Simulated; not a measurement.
# CH₆GeNO radical: a spread of methods and bases

Aim: run CH₆GeNO radical under a spread of inputs, and see what each costs and gives.

The runs use an electronic-structure code, Gaussian basis; the settings change from run to run.

### 1 The molecule

The geometry comes from an earlier relaxation with PBE0-D4 in a triple-zeta def2 set; it is a stationary point, not always the lowest conformer.

SMILES `C[O][GeH][NH2]`, 10 atoms, charge 0, spin multiplicity 2.

Atoms are counted from 1 here; the program's logs count them from 0.

Bond lengths: C1–O2 1.406 Å, C1–H5 1.094 Å, C1–H6 1.098 Å, C1–H7 1.096 Å, O2–Ge3 1.784 Å, Ge3–N4 1.840 Å, Ge3–H8 1.573 Å, N4–H9 1.011 Å, N4–H10 1.013 Å. Angles: O2–C1–H5 109.6°, O2–C1–H6 113.2°, O2–C1–H7 109.9°, H5–C1–H6 107.8°, H5–C1–H7 108.4°, H6–C1–H7 107.8°, C1–O2–Ge3 120.7°, O2–Ge3–N4 100.3°, O2–Ge3–H8 107.8°, N4–Ge3–H8 109.2°, Ge3–N4–H9 115.6°, Ge3–N4–H10 112.4°, H9–N4–H10 109.1°.

### 2 RPBE/def2-mTZVPP

Options: restricted open-shell orbitals, D3(BJ) with three-body dispersion.

File in.yaml:

```yaml
crystal:
  periodic: [false, false, false]
  atoms:
    - {symbol: C, position_ang: [-1.542648, -0.125613, -0.974528]}
    - {symbol: O, position_ang: [-0.181024, 0.126775, -0.731652]}
    - {symbol: Ge, position_ang: [0.655961, -0.635566, 0.647277]}
    - {symbol: N, position_ang: [2.036212, 0.555524, 0.895540]}
    - {symbol: H, position_ang: [-1.683766, -0.396630, -2.025189]}
    - {symbol: H, position_ang: [-1.947645, -0.940735, -0.360782]}
    - {symbol: H, position_ang: [-2.132303, 0.774120, -0.766681]}
    - {symbol: H, position_ang: [-0.309385, -0.574357, 1.888014]}
    - {symbol: H, position_ang: [2.833714, 0.199814, 1.404953]}
    - {symbol: H, position_ang: [2.353983, 0.965567, 0.025850]}
basis:
  gaussian: {orbitals: def2-mTZVPP}
magnetization: {spin_polarized: false, initial_magnetization: 1}
hamiltonian: {xc: {name: RPBE}, dispersion: d3bjatm}
output: {forces: true}
```

Started as:

```console
dft run in.yaml --threads 2 --pin off --events-out ev --progress --plain --max-ram 32768MiB --backend cpu
```

Standard output:

```text
Functional definition: RPBE
  name "RPBE"
  cite "Hammer, Hansen & Nørskov, Phys. Rev. B 59, 7413 (1999) doi:10.1103/PhysRevB.59.7413"
  cite "Perdew, Burke & Ernzerhof, Phys. Rev. Lett. 77, 3865 (1996) doi:10.1103/PhysRevLett.77.3865"
  parameter kappa = 0.804
  parameter beta = 0.06672455060314922
  exchange = rpbe_x(kappa = kappa, mu = beta*pi^2/3)
  correlation = pbe_c(beta = beta)
1180 factors; their error is unknown
mean field evaluation 1: about -61172.9945 eV, gradient 9.0e1 eV
mean field evaluation 2: about -61078.9932 eV, gradient 2.1e2 eV
mean field evaluation 4: about -61186.9998 eV, gradient 2.8e1 eV
mean field evaluation 8: about -61188.4996 eV, gradient 2.1e-1 eV
mean field evaluation 16: about -61188.4740 eV, gradient 5.3e-4 eV
mean field evaluation 32: about -61166.1802 eV, gradient 6.0e1 eV
mean field -61188.47398987 eV, -2248.6349440902 hartree, gradient 4.0e-5 eV, S^2 0.750000; 2 other end points of the search recorded, 0 dependent functions left out
the calculation of the forces begins
reference -61188.47402291 eV, -2248.6349453045 hartree; 30, 29 occupied and 103, 104 virtual orbitals, 1180 factors
Total energy: -61189.47272868 eV, -2248.6716470648 hartree
Atom 0 at    -1.542648    -0.125613    -0.974528 Å, force    -0.403528    -0.136890    -0.018888 eV/Å
Atom 1 at    -0.181024     0.126775    -0.731652 Å, force     0.342905     0.599466    -0.570489 eV/Å
Atom 2 at     0.655961    -0.635566     0.647277 Å, force     0.006672    -1.063170     0.355036 eV/Å
Atom 3 at     2.036212     0.555524     0.895540 Å, force     0.009764     0.598037     0.312788 eV/Å
Atom 4 at    -1.683766    -0.396630    -2.025189 Å, force    -0.048679    -0.074280    -0.292950 eV/Å
Atom 5 at    -1.947645    -0.940735    -0.360782 Å, force    -0.087655    -0.198471     0.162548 eV/Å
Atom 6 at    -2.132303     0.774120    -0.766681 Å, force    -0.168674     0.249707     0.063046 eV/Å
Atom 7 at    -0.309385    -0.574357     1.888014 Å, force    -0.137558     0.079363     0.180105 eV/Å
Atom 8 at     2.833714     0.199814     1.404953 Å, force     0.322582    -0.172034     0.154352 eV/Å
Atom 9 at     2.353983     0.965567     0.025850 Å, force     0.164171     0.118272    -0.345548 eV/Å
Dipole moment:     0.085739    -0.121998     0.033572 e Å
```

Wall time 3.7 s (2 threads of AMD EPYC 7R13, shared host); peak memory 0.27 GiB.

Largest force 1.121 eV/Å, dipole 0.73 D.

### 3 CAM-B3LYP/6-31G

Set apart from the defaults: atoms shaken by 0.15 Å.

File in.yaml:

```yaml
crystal:
  periodic: [false, false, false]
  atoms:
    - {symbol: C, position_ang: [-1.534346, -0.027227, -0.762574]}
    - {symbol: O, position_ang: [-0.276999, 0.182814, -0.570599]}
    - {symbol: Ge, position_ang: [0.774966, -0.720122, 0.691025]}
    - {symbol: N, position_ang: [1.887683, 0.544170, 0.874900]}
    - {symbol: H, position_ang: [-1.622425, -0.267887, -2.083960]}
    - {symbol: H, position_ang: [-1.900838, -0.883895, -0.512367]}
    - {symbol: H, position_ang: [-2.022774, 0.591204, -0.900175]}
    - {symbol: H, position_ang: [-0.383557, -0.405249, 2.077929]}
    - {symbol: H, position_ang: [2.693290, 0.344042, 1.447477]}
    - {symbol: H, position_ang: [2.344937, 0.869437, 0.065317]}
basis:
  gaussian: {orbitals: 6-31G}
magnetization: {spin_polarized: true, initial_magnetization: 1}
hamiltonian: {xc: {name: CAM-B3LYP}}
output: {forces: true}
```

Launched as before.

Standard output:

```text
Functional definition: CAM-B3LYP
  name "CAM-B3LYP"
  cite "Yanai, Tew & Handy, Chem. Phys. Lett. 393, 51 (2004) doi:10.1016/j.cplett.2004.06.011"
  cite "Iikura, Tsuneda, Yanai & Hirao, J. Chem. Phys. 115, 3540 (2001) doi:10.1063/1.1383587"
  cite "Becke, Phys. Rev. A 38, 3098 (1988) doi:10.1103/PhysRevA.38.3098"
  cite "Lee, Yang & Parr, Phys. Rev. B 37, 785 (1988) doi:10.1103/PhysRevB.37.785"
  cite "Vosko, Wilk & Nusair, Can. J. Phys. 58, 1200 (1980) doi:10.1139/p80-159"
  parameter alpha = 0.19
  parameter beta = 0.46
  parameter omega = 0.33/bohr
  parameter ac = 0.81
  # Exact exchange under (alpha + beta erf(omega r))/r, Becke's under what is left of 1/r.
  exchange = (1 - alpha - beta)*b88_x + beta*b88_x_sr(omega) + alpha*exact_x + beta*exact_x_lr(omega)
  correlation = (1 - ac)*vwn5_c + ac*lyp_c
780 factors; integrals over basis functions are off by at most 2.4e-4 eV
290 factors; integrals over basis functions are off by at most 6.3e-6 eV
mean field evaluation 1: about -61164.8553 eV, gradient 4.7e1 eV
mean field evaluation 2: about -61155.0537 eV, gradient 6.8e1 eV
mean field evaluation 4: about -61173.8234 eV, gradient 3.8e0 eV
mean field evaluation 8: about -61173.9748 eV, gradient 2.1e-1 eV
mean field evaluation 16: about -61173.9757 eV, gradient 1.0e-3 eV
mean field -61173.97574917 eV, -2248.1021435721 hartree, gradient 6.7e-5 eV, S^2 0.763510; 0 other end points of the search recorded, 0 dependent functions left out
the calculation of the forces begins
reference -61173.97586279 eV, -2248.1021477473 hartree; 30, 29 occupied and 38, 39 virtual orbitals, 780 factors
Total energy: -61173.97586279 eV, -2248.1021477473 hartree
Atom 0 at    -1.534346    -0.027227    -0.762574 Å, force    12.309810   -16.344622    -5.449809 eV/Å
Atom 1 at    -0.276999     0.182814    -0.570599 Å, force     6.316920     0.517390     2.787518 eV/Å
Atom 2 at     0.774966    -0.720122     0.691025 Å, force    -5.685770    -1.394317     0.243369 eV/Å
Atom 3 at     1.887683     0.544170     0.874900 Å, force     4.163468     1.558635     0.909767 eV/Å
Atom 4 at    -1.622425    -0.267887    -2.083960 Å, force     0.020509    -0.039584     2.312370 eV/Å
Atom 5 at    -1.900838    -0.883895    -0.512367 Å, force    -2.730282    -5.134097     2.795995 eV/Å
Atom 6 at    -2.022774     0.591204    -0.900175 Å, force   -15.331598    20.042897    -2.029947 eV/Å
Atom 7 at    -0.383557    -0.405249     2.077929 Å, force     1.086397    -0.720408    -1.047633 eV/Å
Atom 8 at     2.693290     0.344042     1.447477 Å, force     0.020132     0.109503     1.265289 eV/Å
Atom 9 at     2.344937     0.869437     0.065317 Å, force    -0.169585     1.404603    -1.786921 eV/Å
Dipole moment:     0.525966    -0.271159     0.179193 e Å
```

It took 3.2 s on 2 threads of AMD EPYC 7R13, shared host; peak memory 0.26 GiB.

Largest force 25.316 eV/Å, dipole 2.97 D, ⟨S²⟩ 0.764.

### 4 r2SCAN0/def2-mTZVP

This run has density fitting with cc-pVTZ-jkfit, D4 dispersion.

File in.yaml:

```yaml
crystal:
  periodic: [false, false, false]
  atoms:
    - {symbol: C, position_ang: [-1.542648, -0.125613, -0.974528]}
    - {symbol: O, position_ang: [-0.181024, 0.126775, -0.731652]}
    - {symbol: Ge, position_ang: [0.655961, -0.635566, 0.647277]}
    - {symbol: N, position_ang: [2.036212, 0.555524, 0.895540]}
    - {symbol: H, position_ang: [-1.683766, -0.396630, -2.025189]}
    - {symbol: H, position_ang: [-1.947645, -0.940735, -0.360782]}
    - {symbol: H, position_ang: [-2.132303, 0.774120, -0.766681]}
    - {symbol: H, position_ang: [-0.309385, -0.574357, 1.888014]}
    - {symbol: H, position_ang: [2.833714, 0.199814, 1.404953]}
    - {symbol: H, position_ang: [2.353983, 0.965567, 0.025850]}
basis:
  gaussian: {orbitals: def2-mTZVP, fitting: {mean_field: cc-pVTZ-jkfit}}
magnetization: {spin_polarized: true, initial_magnetization: 1}
hamiltonian: {xc: {name: r2SCAN0}, dispersion: d4}
```

Same command.

Standard output:

```text
Functional definition: r2SCAN0
  name "r2SCAN0"
  cite "Bursch, Neugebauer, Ehlert & Grimme, J. Chem. Phys. 156, 134105 (2022) doi:10.1063/5.0086040"
  cite "Furness, Kaplan, Ning, Perdew & Sun, J. Phys. Chem. Lett. 11, 8208 (2020) doi:10.1021/acs.jpclett.0c02405"
  cite "Furness, Kaplan, Ning, Perdew & Sun, J. Phys. Chem. Lett. 11, 9248 (2020) doi:10.1021/acs.jpclett.0c03077"
  parent r2scan
  parameter a = 0.25
  parameter k0 = 0.174
  parameter k1 = 0.065
  parameter a1 = 4.9479
  exchange = (1 - a)*r2scan_x(k0 = k0, k1 = k1, a1 = a1) + a*exact_x
  correlation = r2scan_c
624 factors; integrals over basis functions are off by at most 1.2e-1 eV
mean field evaluation 1: about -61176.9227 eV, gradient 5.2e1 eV
mean field evaluation 2: about -61158.5747 eV, gradient 8.1e1 eV
mean field evaluation 4: about -61186.9571 eV, gradient 4.2e0 eV
mean field evaluation 8: about -61187.0284 eV, gradient 1.3e-1 eV
mean field evaluation 16: about -61187.0286 eV, gradient 1.3e-4 eV
mean field -61187.02858484 eV, -2248.5818264353 hartree, gradient 2.7e-5 eV, S^2 0.756273; 0 other end points of the search recorded, 0 dependent functions left out
reference -61187.02859550 eV, -2248.5818268272 hartree; 30, 29 occupied and 86, 87 virtual orbitals, 624 factors
Total energy: -61187.07795063 eV, -2248.5836405947 hartree
```

Run time: 4.5 s. Hardware: 2 threads of AMD EPYC 7R13, shared host; peak memory 0.34 GiB.

⟨S²⟩ 0.756.

### 5 HSE06/def2-mTZVPP

Options: charge +1, multiplicity 1, D3(BJ) dispersion, high accuracy.

Edit in.yaml of step 4 so:

```diff
@@ -14,4 +14,6 @@
 basis:
-  gaussian: {orbitals: def2-mTZVP, fitting: {mean_field: cc-pVTZ-jkfit}}
-magnetization: {spin_polarized: true, initial_magnetization: 1}
-hamiltonian: {xc: {name: r2SCAN0}, dispersion: d4}
+  gaussian: {orbitals: def2-mTZVPP}
+total_charge: 1
+hamiltonian: {xc: {name: HSE06}, dispersion: d3bj}
+accuracy: high
+output: {forces: true}
```

Same command.

Standard output:

```text
Functional definition: HSE06
  name "HSE06"
  cite "Heyd, Scuseria & Ernzerhof, J. Chem. Phys. 118, 8207 (2003) doi:10.1063/1.1564060"
  cite "Krukau, Vydrov, Izmaylov & Scuseria, J. Chem. Phys. 125, 224106 (2006) doi:10.1063/1.2404663"
  cite "Heyd & Scuseria, J. Chem. Phys. 120, 7274 (2004) doi:10.1063/1.1668634"
  cite "Ernzerhof & Perdew, J. Chem. Phys. 109, 3313 (1998) doi:10.1063/1.476928"
  cite "Perdew, Burke & Ernzerhof, Phys. Rev. Lett. 77, 3865 (1996) doi:10.1103/PhysRevLett.77.3865"
  parent pbe
  parameter a = 0.25
  parameter omega = 0.11/bohr
  # The whole range is PBE's own exchange, as in plane waves. The composition of these papers is wPBEh.
  exchange = pbe_x - a*pbe_x_sr(omega) + a*exact_x_sr(omega)
  correlation = pbe_c
2779 factors; integrals over basis functions are off by at most 1.6e-8 eV
106 factors; integrals over basis functions are off by at most 1.5e-9 eV
mean field evaluation 1: about -61146.9928 eV, gradient 1.1e2 eV
mean field evaluation 2: about -61008.8380 eV, gradient 2.4e2 eV
mean field evaluation 4: about -61166.0039 eV, gradient 4.9e1 eV
mean field evaluation 8: about -61170.7732 eV, gradient 9.8e-1 eV
mean field evaluation 16: about -61170.9576 eV, gradient 3.6e-4 eV
mean field -61170.95763132 eV, -2247.9912297868 hartree, gradient 2.7e-8 eV, S^2 0.000000; 0 other end points of the search recorded, 0 dependent functions left out
the calculation of the forces begins
reference -61170.95763457 eV, -2247.9912299061 hartree; 29, 29 occupied and 104, 104 virtual orbitals, 2779 factors
Total energy: -61171.07294936 eV, -2247.9954676464 hartree
Atom 0 at    -1.542648    -0.125613    -0.974528 Å, force    -1.099243    -0.412314    -0.451033 eV/Å
Atom 1 at    -0.181024     0.126775    -0.731652 Å, force     1.228494    -1.093402     1.088845 eV/Å
Atom 2 at     0.655961    -0.635566     0.647277 Å, force    -0.658064     3.559624    -0.188190 eV/Å
Atom 3 at     2.036212     0.555524     0.895540 Å, force    -0.700757    -1.680111    -0.261358 eV/Å
Atom 4 at    -1.683766    -0.396630    -2.025189 Å, force     0.107604     0.061504     0.070160 eV/Å
Atom 5 at    -1.947645    -0.940735    -0.360782 Å, force     0.020450     0.107736     0.026884 eV/Å
Atom 6 at    -2.132303     0.774120    -0.766681 Å, force     0.205144     0.084059     0.027678 eV/Å
Atom 7 at    -0.309385    -0.574357     1.888014 Å, force     0.420272    -0.959269    -0.357716 eV/Å
Atom 8 at     2.833714     0.199814     1.404953 Å, force     0.325804     0.113651     0.337540 eV/Å
Atom 9 at     2.353983     0.965567     0.025850 Å, force     0.150297     0.218522    -0.292809 eV/Å
Dipole moment:     0.252481    -0.330335     0.267283 e Å
```

Run time: 9 s. Hardware: 2 threads of AMD EPYC 7R13, shared host; peak memory 0.66 GiB.

Largest force 3.625 eV/Å.

### 6 revPBE/cc-pVTZ

Options: restricted open-shell orbitals, D3(BJ) with three-body dispersion.

Edit in.yaml of step 5 so:

```diff
@@ -14,6 +14,4 @@
 basis:
-  gaussian: {orbitals: def2-mTZVPP}
-total_charge: 1
-hamiltonian: {xc: {name: HSE06}, dispersion: d3bj}
-accuracy: high
-output: {forces: true}
+  gaussian: {orbitals: cc-pVTZ}
+magnetization: {spin_polarized: false, initial_magnetization: 1}
+hamiltonian: {xc: {name: revPBE}, dispersion: d3bjatm}
```

The command is unchanged.

Standard output:

```text
Functional definition: revPBE
  name "revPBE"
  cite "Zhang & Yang, Phys. Rev. Lett. 80, 890 (1998) doi:10.1103/PhysRevLett.80.890"
  cite "Perdew, Burke & Ernzerhof, Phys. Rev. Lett. 77, 3865 (1996) doi:10.1103/PhysRevLett.77.3865"
  parameter kappa = 1.245
  parameter beta = 0.06672455060314922
  exchange = pbe_x(kappa = kappa, mu = beta*pi^2/3)
  correlation = pbe_c(beta = beta)
1223 factors; their error is unknown
mean field evaluation 1: about -61170.5931 eV, gradient 9.1e1 eV
mean field evaluation 2: about -61081.9013 eV, gradient 2.0e2 eV
mean field evaluation 4: about -61185.3362 eV, gradient 2.6e1 eV
mean field evaluation 8: about -61186.6381 eV, gradient 2.5e-1 eV
mean field evaluation 16: about -61186.6178 eV, gradient 1.3e-4 eV
mean field evaluation 32: about -61155.7640 eV, gradient 7.9e1 eV
mean field -61186.61775271 eV, -2248.5667286328 hartree, gradient 6.2e-5 eV, S^2 0.750000; 2 other end points of the search recorded, 0 dependent functions left out
reference -61186.61780500 eV, -2248.5667305547 hartree; 30, 29 occupied and 187, 188 virtual orbitals, 1223 factors
Total energy: -61187.04675915 eV, -2248.5824943287 hartree
```

It took 6.5 s on 2 threads of AMD EPYC 7R13, shared host; peak memory 0.44 GiB.

### 7 B97M-V/aug-cc-pVTZ

Set apart from the defaults: density fitting with def2-universal-jkfit, high accuracy.

Edit in.yaml of step 6 so:

```diff
@@ -14,4 +14,6 @@
 basis:
-  gaussian: {orbitals: cc-pVTZ}
-magnetization: {spin_polarized: false, initial_magnetization: 1}
-hamiltonian: {xc: {name: revPBE}, dispersion: d3bjatm}
+  gaussian: {orbitals: aug-cc-pVTZ, fitting: {mean_field: def2-universal-jkfit}}
+magnetization: {spin_polarized: true, initial_magnetization: 1}
+hamiltonian: {xc: {name: B97M-V}}
+accuracy: high
+output: {forces: true}
```

Started as:

```console
dft run in.yaml --threads 2 --pin off --events-out ev --progress --plain --max-ram 32768MiB --backend cuda --devices 0, --max-vram 18GiB
```

Standard output:

```text
Functional definition: B97M-V
  name "B97M-V"
  cite "Mardirossian & Head-Gordon, J. Chem. Phys. 142, 074111 (2015) doi:10.1063/1.4907719"
  cite "Becke, J. Chem. Phys. 107, 8554 (1997) doi:10.1063/1.475007"
  cite "Vydrov & Van Voorhis, J. Chem. Phys. 133, 244103 (2010) doi:10.1063/1.3521275"
  # Of w^i u^j: cxij and so on, Table III.
  parameter cx00 = 1.000
  parameter cx01 = 1.308
  parameter cx02 = 1.901
  parameter cx10 = 0.416
  parameter cx11 = 3.070
  parameter css00 = 1.000
  parameter css02 = -1.855
  parameter css10 = -5.668
  parameter css32 = -20.497
  parameter css42 = -20.364
  parameter cos00 = 1.000
  parameter cos01 = 1.573
  parameter cos03 = -6.298
  parameter cos10 = 2.535
  parameter cos32 = -6.427
  parameter b = 6.0
  parameter c = 0.01
  gx(w, u) = cx00 + cx01*u + cx02*u^2 + (cx10 + cx11*u)*w
  gss(w, u) = css00 + css02*u^2 + css10*w + (css32*w^3 + css42*w^4)*u^2
  gos(w, u) = cos00 + cos01*u + cos03*u^3 + cos10*w + cos32*w^3*u^2
  exchange = spin_sum(e_x_unif_s*gx(b97_w, b97_u_x))
  correlation = spin_sum(e_c_pw_mod_same_spin*gss(b97_w, b97_u_same))
      + integral(e_c_pw_mod_opposite_spin*gos(b97_w_opposite, b97_u_opposite)) + vv10(b, c)
603 factors; integrals over basis functions are off by at most 1.1e0 eV
mean field evaluation 1: about -61165.7514 eV, gradient 6.2e1 eV
mean field evaluation 2: about -61081.6499 eV, gradient 1.4e2 eV
mean field evaluation 4: about -61180.0407 eV, gradient 1.8e1 eV
mean field evaluation 8: about -61181.1813 eV, gradient 9.6e-2 eV
mean field evaluation 16: about -61181.1829 eV, gradient 2.4e-4 eV
mean field -61181.18291889 eV, -2248.3670021740 hartree, gradient 5.4e-8 eV, S^2 0.752915; 0 other end points of the search recorded, 0 dependent functions left out
the calculation of the forces begins
reference -61181.18293018 eV, -2248.3670025890 hartree; 30, 29 occupied and 305, 306 virtual orbitals, 603 factors
Total energy: -61181.18293018 eV, -2248.3670025890 hartree
Atom 0 at    -1.542648    -0.125613    -0.974528 Å, force    -0.306395    -0.051086    -0.080524 eV/Å
Atom 1 at    -0.181024     0.126775    -0.731652 Å, force     0.120642     0.039701     0.081458 eV/Å
Atom 2 at     0.655961    -0.635566     0.647277 Å, force    -0.010061    -0.120987    -0.085227 eV/Å
Atom 3 at     2.036212     0.555524     0.895540 Å, force     0.075886     0.070511    -0.032394 eV/Å
Atom 4 at    -1.683766    -0.396630    -2.025189 Å, force     0.030991     0.060465     0.233833 eV/Å
Atom 5 at    -1.947645    -0.940735    -0.360782 Å, force     0.086220     0.164913    -0.113224 eV/Å
Atom 6 at    -2.132303     0.774120    -0.766681 Å, force     0.126525    -0.191172    -0.043461 eV/Å
Atom 7 at    -0.309385    -0.574357     1.888014 Å, force    -0.024475     0.041080     0.021323 eV/Å
Atom 8 at     2.833714     0.199814     1.404953 Å, force    -0.117191     0.080476    -0.151883 eV/Å
Atom 9 at     2.353983     0.965567     0.025850 Å, force     0.017859    -0.093902     0.170099 eV/Å
Dipole moment:     0.112861    -0.129451     0.012287 e Å
```

Run time: 21 s. Hardware: 1 × H100 (card shared with other runs) with 2 threads of AMD EPYC 7R13, shared host; peak host memory 1.7 GiB.

Largest force 0.321 eV/Å, dipole 0.83 D, ⟨S²⟩ 0.753.

### 8 SVWN5/def2-SVP

This run has charge +1, multiplicity 1.

Edit in.yaml of step 7 so:

```diff
@@ -14,6 +14,5 @@
 basis:
-  gaussian: {orbitals: aug-cc-pVTZ, fitting: {mean_field: def2-universal-jkfit}}
-magnetization: {spin_polarized: true, initial_magnetization: 1}
-hamiltonian: {xc: {name: B97M-V}}
-accuracy: high
+  gaussian: {orbitals: def2-SVP}
+total_charge: 1
+hamiltonian: {xc: {name: SVWN5}}
 output: {forces: true}
```

Started as:

```console
dft run in.yaml --threads 2 --pin off --events-out ev --progress --plain --max-ram 32768MiB --backend cpu
```

Standard output:

```text
Functional definition: SVWN5
  name "SVWN5"
  cite "Dirac, Proc. Camb. Phil. Soc. 26, 376 (1930) doi:10.1017/S0305004100016108"
  cite "Slater, Phys. Rev. 81, 385 (1951) doi:10.1103/PhysRev.81.385"
  cite "Vosko, Wilk & Nusair, Can. J. Phys. 58, 1200 (1980) doi:10.1139/p80-159"
  exchange = slater_x
  correlation = vwn5_c
1172 factors; their error is unknown
mean field evaluation 1: about -61018.4892 eV, gradient 1.2e2 eV
mean field evaluation 2: about -60810.9136 eV, gradient 2.7e2 eV
mean field evaluation 4: about -61028.1268 eV, gradient 9.3e1 eV
mean field evaluation 8: about -61048.4246 eV, gradient 1.4e0 eV
mean field evaluation 16: about -61048.3620 eV, gradient 7.5e-3 eV
mean field -61048.36204901 eV, -2243.4859252351 hartree, gradient 3.2e-5 eV, S^2 0.000000; 0 other end points of the search recorded, 0 dependent functions left out
the calculation of the forces begins
reference -61048.36208195 eV, -2243.4859264457 hartree; 29, 29 occupied and 75, 75 virtual orbitals, 1172 factors
Total energy: -61048.36208195 eV, -2243.4859264457 hartree
Atom 0 at    -1.542648    -0.125613    -0.974528 Å, force     0.290037    -0.302993    -0.177144 eV/Å
Atom 1 at    -0.181024     0.126775    -0.731652 Å, force     0.629777    -0.984714     0.992363 eV/Å
Atom 2 at     0.655961    -0.635566     0.647277 Å, force    -0.207039     3.153782    -0.277217 eV/Å
Atom 3 at     2.036212     0.555524     0.895540 Å, force    -1.623781    -1.806798    -0.147100 eV/Å
Atom 4 at    -1.683766    -0.396630    -2.025189 Å, force    -0.044461    -0.053549    -0.557701 eV/Å
Atom 5 at    -1.947645    -0.940735    -0.360782 Å, force    -0.249557    -0.329520     0.388996 eV/Å
Atom 6 at    -2.132303     0.774120    -0.766681 Å, force    -0.193490     0.618382     0.107334 eV/Å
Atom 7 at    -0.309385    -0.574357     1.888014 Å, force     0.241989    -0.756900    -0.189620 eV/Å
Atom 8 at     2.833714     0.199814     1.404953 Å, force     0.855069    -0.151578     0.768577 eV/Å
Atom 9 at     2.353983     0.965567     0.025850 Å, force     0.301456     0.613888    -0.908488 eV/Å
Dipole moment:     0.206478    -0.236582     0.229458 e Å
```

Run time: 0.85 s. Hardware: 2 threads of AMD EPYC 7R13, shared host.

Largest force 3.173 eV/Å.

(Continued in part 2 of 2.)
